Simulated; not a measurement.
# AlGaAs₂: a line through an energy map, part 2 of 2

How does the energy of AlGaAs2 (R3m, No. 160; 8 atoms in the cell) vary with amplitude of mode 5 (61 cm⁻¹), at amplitude of mode 4 (61 cm⁻¹) = −0.256 Å?

DFT PBEsol, scalar-relativistic, plane waves, PAW. The steps go on from the part before.

## 5. Grid point (−0.256 Å, −0.256 Å)

input.yaml

```yaml
crystal:
  lattice:
    - [2.0043598368, -3.471653074, 0.0]
    - [2.0043598368, 1.1572176913, 6.5436546948]
    - [-6.0130795104, -3.471653074, 0.0]
  atoms:
    - { symbol: Al, position: [0.4642118047, 1.0206822307, 0.4920509563] }
    - { symbol: Al, position: [0.0357881953, 0.9779042909, 1.0074778843] }
    - { symbol: Ga, position: [0.5637360606, 0.4616658534, -0.0080655437] }
    - { symbol: Ga, position: [0.9362639394, 0.5391137626, 0.5083254157] }
    - { symbol: As, position: [0.4409342878, 0.3969405536, 0.6177585875] }
    - { symbol: As, position: [0.0590657122, 0.3530436998, 0.1322361637] }
    - { symbol: As, position: [0.5374108517, 0.8388102906, 0.1178821488] }
    - { symbol: As, position: [-0.0374108517, 0.9118453184, 0.6323363876] }
basis:
  ecutwfc: 420
kpoints:
  mp_grid: { grid: [8, 4, 4] }
hamiltonian:
  xc: pbesol
  pseudopotentials: { kind: paw, paw: { folder: soft_1 } }
scf:
  occupations: { method: gaussian, width: 0.05 }
output:
  forces: true
  stress: true
  eigenvalues: true
  write_density: true
  write_potential: true
  elf: true
  volumetric_format: npy
```

On the command line:

```sh
$ dft run input.yaml --threads 2 --pin off --max-ram 4096MiB --backend cpu --events-out ev --progress --plain --runs-dir out
```

The program printed, cut to the lines that bear on the results:

```text
Warning: <dir> the record states the generating functional pbe (its physics header spells it `PBE`), which answers neither for hamiltonian.xc's functional nor for the pbesol family's — results may be inconsistent (PPs are generated against a specific XC)
[...]
Warning: RAYON_NUM_THREADS=2 ignored (pool sized by the plan → 2); use --threads N
[...]
Pseudopotentials: kind: paw
Pseudopotential: Al, paw, valence charge 3, recommended cutoff 420 eV (normal), <dir>
Pseudopotential: Ga, paw, valence charge 13, recommended cutoff 420 eV (normal), <dir>
Pseudopotential: As, paw, valence charge 15, recommended cutoff 420 eV (normal), <dir>
Functional definition: PBEsol
[...]
Crystal: 8 atoms, lattice volume = 182.135 Å³
Basis set: ecut = 420 eV, 3559 PW (Γ), exchange–correlation on 54×96×96 points (8 copies of the dense FFT grid, shifted against one another)
Bands: 56, of which v1, the nominal top of the filled ones, is band 46 counted from 1 (45 counted from 0)
Symmetry: 1 space group operations
[...]
SCF iter  10: F=-27790.261107 eV  HF=-27790.261107 eV  |F-HF|=1.56e-9  |Δ(HF+E_count)|=   3.14e-8  Δρ=1.67e-6  dr2=4.53e-9  ethr=4.07e-11  ⟨swp⟩=8.4  Hψ=25258  notcnv=0
[...]
SCF converged after 10 iterations
Free energy (F): -27790.261107 eV
[...]
E sigma→0 (E₀):  -27790.261107 eV
Fermi energy:    7.272561 eV
[...]
--- Forces (eV/Å), atoms counted from 1 ---
  atom   1  Al     0.16650085     0.03883219    -0.16142208
  atom   2  Al     0.17566853     0.19741700    -0.01970712
  atom   3  Ga     0.14818304     0.44459660     0.15779045
  atom   4  Ga     0.32800634    -0.09913938    -0.35081676
  atom   5  As    -0.20126515    -0.50735277    -0.11888883
  atom   6  As    -0.29496350     0.13686543     0.27007538
  atom   7  As    -0.21398536     0.08396319     0.39969300
  atom   8  As    -0.10814612    -0.29518128    -0.17672451
[...]
--- Stress (GPa, compression-positive) ---
       -1.518985      -0.592532       0.659818
       -0.592532      -0.731589      -0.210754
        0.659814      -0.210750      -0.546984
  P = ⅓ Tr σ = -0.9325 GPa (-9.325 kbar)
--- Band table (eV; the first three rows and the last of 68) ---
[...]
```

It took 54 s on 2 threads of Arm Neoverse V2, shared host; peak memory 0.73 GiB.

Density in a lattice plane of the grid's cell (edges 6.94 and 6.94 Å, at 0.036 of the third edge), which holds Al and As.

Ten even steps from '0' (0.02 e/Å³) to '9' (30.84 e/Å³):
```
000000000000000000000000
000000000000000000000000
000000000000000000000000
000000000000000000000000
000000000000000000000000
000000000000000000000011
000000000000000000000353
000000000000000000000341
000000000000011000000000
000000000000131000000000
000000000000000000000000
000000000000000000000000
000000000000000000000000
000000000000000000000000
000000000000000000000000
000000001210000000000000
000000028930000000000000
000000037510000000000000
000000001000000000000000
000000000000000000000000
```
Columns run along the first of these edges and rows up along the second, over one cell in 24 and 20 even steps from the bottom left corner. Atoms in the plane (fractional): Al at (0.98, 0.01), As at (0.35, 0.13).

ELF in the same plane.

Ten even steps from '0' (0.02) to '9' (0.90):
```
024555555543100000122100
764322233210000000123456
974200000000000000136899
886300000000000000247999
776310000011111111367887
666410000123332223566544
566410001344322235775212
776310012443222236774114
775200012332101236875557
753100012322001236776677
431000012222112235666666
100000012322222233333332
000000124565443210000000
000012457888764100000000
111245777777764100000000
223578764246663000000122
225898731026652000001233
017998620146641000013431
017998643567531000124310
306887666666310000133105
```
Columns run along the first of these edges and rows up along the second, over one cell in 24 and 20 even steps from the bottom left corner. Atoms in the plane (fractional): Al at (0.98, 0.01), As at (0.35, 0.13).

Both are smooth fields of the valence electrons: close to the nuclei they are not physical.

Outside the cores ELF peaks at 0.92 on the Al–As line, 1.1 Å from Al; 0.79 on the As–Ga line, 1.1 Å from As.

Energy on the map's scale: 0.35 eV.

## 6. Grid point (−0.256 Å, −0.128 Å)

input.yaml

```yaml
crystal:
  lattice:
    - [2.0043598368, -3.471653074, 0.0]
    - [2.0043598368, 1.1572176913, 6.5436546948]
    - [-6.0130795104, -3.471653074, 0.0]
  atoms:
    - { symbol: Al, position: [0.4642118047, 1.0099919315, 0.4959061788] }
    - { symbol: Al, position: [0.0357881953, 0.9885945901, 1.0036226618] }
    - { symbol: Ga, position: [0.5637360606, 0.4810202526, -0.0039694076] }
    - { symbol: Ga, position: [0.9362639394, 0.5197593634, 0.5042292796] }
    - { symbol: As, position: [0.4409342878, 0.3859706353, 0.6213765649] }
    - { symbol: As, position: [0.0590657122, 0.3640136181, 0.1286181863] }
    - { symbol: As, position: [0.5374108517, 0.8570619013, 0.1214942942] }
    - { symbol: As, position: [-0.0374108517, 0.8935937077, 0.6287242422] }
basis:
  ecutwfc: 420
kpoints:
  mp_grid: { grid: [8, 4, 4] }
hamiltonian:
  xc: pbesol
  pseudopotentials: { kind: paw, paw: { folder: soft_1 } }
scf:
  occupations: { method: gaussian, width: 0.05 }
output:
  forces: true
  stress: true
  eigenvalues: true
```

On the command line:

```sh
$ dft run input.yaml --threads 2 --pin off --max-ram 4096MiB --backend cpu --events-out ev --progress --plain --runs-dir out
```

The program printed, cut to the lines that bear on the results:

```text
Warning: <dir> the record states the generating functional pbe (its physics header spells it `PBE`), which answers neither for hamiltonian.xc's functional nor for the pbesol family's — results may be inconsistent (PPs are generated against a specific XC)
[...]
Warning: RAYON_NUM_THREADS=2 ignored (pool sized by the plan → 2); use --threads N
[...]
[... 5 set-up lines as earlier in the session ...]
[...]
Crystal: 8 atoms, lattice volume = 182.135 Å³
Basis set: ecut = 420 eV, 3559 PW (Γ), exchange–correlation on 54×96×96 points (8 copies of the dense FFT grid, shifted against one another)
Bands: 56, of which v1, the nominal top of the filled ones, is band 46 counted from 1 (45 counted from 0)
[... 1 set-up line as earlier in the session ...]
[...]
SCF iter   9: F=-27790.401499 eV  HF=-27790.401499 eV  |F-HF|=8.49e-8  |Δ(HF+E_count)|=   2.00e-7  Δρ=3.93e-6  dr2=3.24e-8  ethr=1.09e-10  ⟨swp⟩=11.1  Hψ=18166  notcnv=0
[...]
SCF converged after 9 iterations
Free energy (F): -27790.401499 eV
[...]
E sigma→0 (E₀):  -27790.401499 eV
Fermi energy:    7.264335 eV
[...]
--- Forces (eV/Å), atoms counted from 1 ---
  atom   1  Al     0.11367122     0.00765989    -0.07118872
  atom   2  Al     0.09257903     0.13238176    -0.00667794
  atom   3  Ga     0.07989719     0.38309531     0.08026642
  atom   4  Ga     0.31031625    -0.12279079    -0.16924632
  atom   5  As    -0.11015068    -0.42206574    -0.05010247
  atom   6  As    -0.30111345     0.14267338     0.13156243
  atom   7  As    -0.16011784     0.10187434     0.17815853
  atom   8  As    -0.02508270    -0.22282630    -0.09275462
[...]
--- Stress (GPa, compression-positive) ---
       -0.953476      -0.316387       0.526910
       -0.316387      -0.543180       0.010533
        0.526907       0.010539      -0.256445
  P = ⅓ Tr σ = -0.5844 GPa (-5.844 kbar)
--- Band table (eV; the first three rows and the last of 68) ---
[...]
```

Wall time 37 s (2 threads of Arm Neoverse V2, shared host); peak memory 0.74 GiB.

That is 0.21 eV from the zero.

## 7. The run at (−0.256 Å, 0.000 Å)

input.yaml

```yaml
crystal:
  lattice:
    - [2.0043598368, -3.471653074, 0.0]
    - [2.0043598368, 1.1572176913, 6.5436546948]
    - [-6.0130795104, -3.471653074, 0.0]
  atoms:
    - { symbol: Al, position: [0.4642118047, 0.9992932608, 0.4997644203] }
    - { symbol: Al, position: [0.0357881953, 0.9992932608, 0.9997644203] }
    - { symbol: Ga, position: [0.5637360606, 0.500389808, 0.000129936] }
    - { symbol: Ga, position: [0.9362639394, 0.500389808, 0.500129936] }
    - { symbol: As, position: [0.4409342878, 0.3749921267, 0.6249973756] }
    - { symbol: As, position: [0.0590657122, 0.3749921267, 0.1249973756] }
    - { symbol: As, position: [0.5374108517, 0.8753278045, 0.1251092682] }
    - { symbol: As, position: [-0.0374108517, 0.8753278045, 0.6251092682] }
basis:
  ecutwfc: 420
kpoints:
  mp_grid: { grid: [8, 4, 4] }
hamiltonian:
  xc: pbesol
  pseudopotentials: { kind: paw, paw: { folder: soft_1 } }
scf:
  occupations: { method: gaussian, width: 0.05 }
output:
  forces: true
  stress: true
  eigenvalues: true
```

On the command line:

```sh
$ dft run input.yaml --threads 2 --pin off --max-ram 4096MiB --backend cpu --events-out ev --progress --plain --runs-dir out
```

The program printed, cut to the lines that bear on the results:

```text
Warning: <dir> the record states the generating functional pbe (its physics header spells it `PBE`), which answers neither for hamiltonian.xc's functional nor for the pbesol family's — results may be inconsistent (PPs are generated against a specific XC)
[...]
Warning: RAYON_NUM_THREADS=2 ignored (pool sized by the plan → 2); use --threads N
[...]
[... 5 set-up lines as earlier in the session ...]
[...]
Crystal: 8 atoms, lattice volume = 182.135 Å³
Basis set: ecut = 420 eV, 3559 PW (Γ), exchange–correlation on 54×96×96 points (8 copies of the dense FFT grid, shifted against one another)
Bands: 56, of which v1, the nominal top of the filled ones, is band 46 counted from 1 (45 counted from 0)
Symmetry: 2 space group operations
[...]
SCF iter   9: F=-27790.446781 eV  HF=-27790.446781 eV  |F-HF|=7.77e-8  |Δ(HF+E_count)|=   2.04e-7  Δρ=3.50e-6  dr2=2.96e-8  ethr=1.09e-10  ⟨swp⟩=10.9  Hψ=13084  notcnv=0
[...]
SCF converged after 9 iterations
Free energy (F): -27790.446781 eV
[...]
E sigma→0 (E₀):  -27790.446781 eV
Fermi energy:    7.263463 eV
[...]
--- Forces (eV/Å), atoms counted from 1 ---
  atom   1  Al     0.10848475    -0.00252126    -0.02088973
  atom   2  Al     0.05205890     0.09521118    -0.02088973
  atom   3  Ga     0.04559011     0.34363569    -0.02610551
  atom   4  Ga     0.32039229    -0.13233565    -0.02610551
  atom   5  As    -0.05077292    -0.36177207     0.02842412
  atom   6  As    -0.33869027     0.13691540     0.02842412
  atom   7  As    -0.15265378     0.10613643     0.01857974
  atom   8  As     0.01558995    -0.18527027     0.01857974
[...]
--- Stress (GPa, compression-positive) ---
       -0.733180      -0.216807       0.388890
       -0.216807      -0.482833       0.224526
        0.388893       0.224527      -0.159190
  P = ⅓ Tr σ = -0.4584 GPa (-4.584 kbar)
--- Band table (eV; the first three rows and the last of 50) ---
[...]
```

Run time: 26 s. Hardware: 2 threads of Arm Neoverse V2, shared host; peak memory 0.65 GiB.

On the map this point reads 0.16 eV.

## 8. The line in numbers

What follows sums up all 2 parts.

| amplitude of mode 5 (61 cm⁻¹), largest displacement (Å) | step | energy (eV) | slope (eV per Å) | pressure (GPa) | band gap on the k-mesh (eV) | largest force on an atom (eV/Å) |
| --- | --- | --- | --- | --- | --- | --- |
| −0.511 | 3 | 0.95 | −3.2 | −1.93 | 0.08 | 1.05 |
| −0.383 | 4 | 0.59 | −2.4 | −1.42 | 0.27 | 0.74 |
| −0.256 | 5 | 0.35 | −1.5 | −0.93 | 0.46 | 0.56 |
| −0.128 | 6 | 0.21 | −0.7 | −0.58 | 0.58 | 0.44 |
| 0.000 | 7 | 0.16 | 0.0 | −0.46 | 0.62 | 0.37 |
| 0.128 | – | 0.21 | 0.7 | −0.58 | 0.58 | 0.44 |
| 0.256 | – | 0.35 | 1.5 | −0.93 | 0.46 | 0.56 |
| 0.383 | – | 0.59 | 2.4 | −1.42 | 0.27 | 0.74 |
| 0.511 | – | 0.95 | 3.2 | −1.93 | 0.08 | 1.05 |

Energies count from the relaxed high-symmetry cell. Rows without a step come from runs not printed here or follow by symmetry. Slopes come from the forces (and the stress, where the cell changes), not from differences of energies.

The lowest point computed on the line is at 0.000 Å, 0.16 eV from the zero. A fit to energies and slopes at the lowest point and its two neighbours puts the minimum at 0.0000 Å, with a curvature of about 5.5 eV per Å². The highest point computed, at −0.511 Å, lies 0.79 eV above the lowest. This is one cut through a surface in two coordinates; the map's lowest point lies off it. The gap on the mesh closes on part of the grid.

These are semilocal Kohn-Sham gaps, which aren't the measured quantity. Such gaps usually fall short of the measured ones.
